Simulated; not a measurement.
**CaZn3 (Pm-3m): test of the smearing width in Python**

How much does the smearing width move the energy of CaZn3 (Pm-3m)? Wanted for CaZn3 (Pm-3m): a test of the smearing width.

Program: an electronic-structure code, driven from Python. Level of theory: DFT r2SCAN+D3(BJ) with three-body term, plane waves, norm-conserving potentials. These are calculated values, not measurements.

## 1. Starting point

It takes space group Pm-3m (No. 221, cubic). The conventional cell has a = 4.335 Å, b = 4.335 Å, c = 4.335 Å, α = 90.00°, β = 90.00°, γ = 90.00°. Ca (site symmetry m-3m) has 12 Zn at 3.07 Å in its first shell of neighbours. Zn (site symmetry 4/mmm) has 4 Ca at 3.07 Å and 8 Zn at 3.07 Å in its first shell of neighbours.

The script holds or builds the structure itself.

## 2. The script

Contents of cazn3.py:

```python
'''Smearing width test for CaZn3.'''

import dft as az
import matplotlib.pyplot as plt

cell = (
    az.Lattice.cubic(4.334836)
    .space_group(221)
    .atom('Ca', (0.0, 0.0, 0.0))
    .atom('Zn', (0.5, 0.5, 0.0))
)

setup = (
    cell.calculation()
    .scf(tolerance=1e-07, max_iterations=60, self_checks='low')
    .kpoints(mesh=(3, 3, 3), shift=0.5)
    .pseudopotentials('nc')
    .functional('r2scan', dispersion='d3bjatm')
    .forces()  # minus the gradient of the free energy
    .stress()  # positive in compression
)

rows = []
for value in [0.25, 0.15, 0.1, 0.05, 0.025]:
    rep = setup.occupations('fermi_dirac', width=value).run(threads=1, backend='cpu').report
    rows.append((value, rep['free_energy_ev'] / len(rep['lattice']['sites']), rep['n_iterations'], sum(rep['stress_gpa'][i][i] for i in range(3)) / 3, max(abs(f) for row in rep['forces_ev_ang'] for f in row), rep['n_kpoints']))

print('  width (eV)   F/atom (eV)    iterations       P (GPa)  max component (eV/A)      k-points')
for row in rows:
    print(f'{str(row[0]):>12s}  {row[1]:12.5f}  {row[2]:12d}  {row[3]:12.3f}  {row[4]:20.4f}  {row[5]:12d}')

# the last row is the reference
for row in rows[:-1]:
    shift = 1000 * (row[1] - rows[-1][1])
    print(f'{row[0]}: {shift:+.2f} meV/atom' + ('  (within 5 meV)' if abs(shift) < 5 else ''))
plt.figure(figsize=(4.5, 3))
plt.plot([str(row[0]) for row in rows], [1000 * (row[1] - rows[-1][1]) for row in rows], 'o-')
plt.xlabel('width (eV)')
plt.ylabel('F - F(last) (meV/atom)')
plt.tight_layout()
plt.savefig('smear.png', dpi=100)
```

## 3. The calls as engine input

The engine receives this input (first run):

```yaml
crystal:
  lattice:
    bravais: cubic
    a: 4.334836
  space_group: 221
  atoms:
    - { symbol: Ca, position: [0.0, 0.0, 0.0] }
    - { symbol: Zn, position: [0.5, 0.5, 0.0] }
kpoints:
  mp_grid:
    grid: [3, 3, 3]
    shift: [0.5, 0.5, 0.5]
hamiltonian:
  xc: r2scan
  dispersion: d3bjatm
  pseudopotentials:
    kind: nc
scf:
  max_iter: 60
  self_checks: low
  convergence:
    dr2_threshold: 1.0e-07
  occupations:
    method: fermi_dirac
    width: 0.25
output:
  forces: true
  stress: true
```

## 4. Launch

Launch:

```bash
$ python cazn3.py
```

What it wrote:

```text
DeckWarning: basis.ecutwfc = 1306.14654 eV, auto-derived from the records' recommended cutoffs: set by Zn (normal level)
DeckWarning: output.stress: scf.convergence.dr2_threshold = 1e-7 eV (the SCF's general default) is looser than the 4e-10 eV advised for a printed stress (1e-10 eV for each atom of the cell: 4). What an SCF threshold leaves in a stress goes as its square root, and in the free energy as the threshold itself, and one threshold admits the most on a small cell: of the crystals measured, under no hybrid functional and no lock of the moments, on runs that ended without the residual-converged pass, on stresses that held no estimate of that error, the worst erred by over 100 MPa in a component at 1e-7 eV an atom and by under 5 at 1e-10. Set scf.convergence.dr2_threshold to 4e-10 eV or tighter. The [...]
  width (eV)   F/atom (eV)    iterations       P (GPa)  max component (eV/A)      k-points
        0.25   -5312.65488            10        -2.716                0.0000             4
        0.15   -5312.62313             8        -2.787                0.0000             4
         0.1   -5312.60948             9        -2.825                0.0000             4
        0.05   -5312.59783             9        -2.896                0.0000             4
       0.025   -5312.59390            10        -2.930                0.0000             4
0.25: -60.98 meV/atom
0.15: -29.22 meV/atom
0.1: -15.58 meV/atom
0.05: -3.93 meV/atom  (within 5 meV)
```

(Warnings from the package without file and line, shortened.)

Run time: 36 s. Hardware: 1 thread of Intel Xeon Platinum 8488C (Sapphire Rapids), shared host; peak memory 1.2 GiB.

## 5. Inputs of later runs

The engine's inputs for some of the other runs:

Run 3, against run 1:

```diff
@@ -25 +25 @@
-    width: 0.25
+    width: 0.1
```

Run 4, against run 1:

```diff
@@ -25 +25 @@
-    width: 0.25
+    width: 0.05
```

Run 5, against run 1:

```diff
@@ -25 +25 @@
-    width: 0.25
+    width: 0.025
```

## 6. The engine's runs

From the records of these 5 runs:

```csv
run,width (eV),energy from run 5 (meV/atom),the same at zero width (meV/atom),pressure (GPa),SCF cycles,CPU time (s)
1,0.25,-60.98,-17.74,-2.72,10,7.5
2,0.15,-29.22,-9.46,-2.79,8,6.3
3,0.1,-15.58,-4.21,-2.82,9,6.6
4,0.05,-3.93,-0.79,-2.90,9,6.7
5,0.025,0.00,0.00,-2.93,10,7.4
```

Energies are free energies F = E - TS of the smeared occupations. 

## 7. Outcome

| quantity | value |
| --- | --- |
| runs compared | 5 |
| last run but one, from the last | -3.93 meV/atom |
| within 5 meV/atom of the last run from | 0.05 |

What this shows: Going from 0.025 to 0.25 eV changes F by -61.0 meV an atom. The pressure moves from -2.93 to -2.72 GPa. Such functionals run on norm-conserving files made under PBE, which can move pressures by some GPa. For a metal this mesh is coarse. A Fermi-Dirac width this large means warm electrons, whose thermal share enters the free energy. Forces vanish by symmetry here and test nothing. The narrowest width needs the finest mesh, so the last row is no converged reference. Pressure is positive in compression. The structure comes from a database of computed cells and needn't be a stable or known phase.
